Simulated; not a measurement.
## Mg3Te: the effect of target pressure

Crystal: Mg3Te.

```
Te Mg
1.0
    -2.13936    2.13936    5.28249
     2.13936   -2.13936    5.28249
     2.13936    2.13936   -5.28249
Te Mg
1 3
Direct
  0.00000 0.00000 0.00000
  0.25000 0.75000 0.50000
  0.75000 0.25000 0.50000
  0.50000 0.50000 0.00000
```

The cell comes from a database or a generator and needn't be the stable form of this composition.

Alike in all runs:

```yaml
Program: an electronic-structure code
Task: relaxation of cell and atoms
Functional: PBEsol
Potentials_or_basis: built-in PAW
Cutoff: "420 eV (not typed: the program's choice for these potentials)"
k_mesh: 9 × 9 × 9
Occupations: fermi-dirac, width 0.05 eV
Spin: no spin polarisation
```

Each run relaxes the cell or the atoms first.

Task: One run gave: relaxed volume 16.31 Å³/atom. Which target pressure did it use?
A. 5 GPa
B. 0 GPa
C. 30 GPa
D. 2 GPa
E. 20 GPa

Result: C.

```tsv
target pressure	relaxed volume (Å³/atom)
0 GPa	23.38
2 GPa	22.32
5 GPa	21.11
10 GPa	19.62
20 GPa	17.64
30 GPa	16.31
```

Caveats: the plane-wave basis is chosen anew once the cell has moved, so the energies of steps on either side of that aren't comparable; the PAW data sets come from PBE, with cores solved anew for the run's functional, which leaves a small shift of forces and pressure; the volume moved by over 15 % (some runs).

Time and hardware: 6 timed runs behind this (PBEsol cell relaxation; inputs of 4 atoms) took 28 to 35 s of wall time each (median 32 s), on 2 threads of Intel Xeon Platinum 8259CL (Skylake/Cascade Lake). Launch command: `dft run input.yaml --threads 2 --pin off --max-ram 5632MiB --backend cpu --events-out ev --progress --plain --runs-dir out`. The hosts were shared with other jobs. The program was a development build.
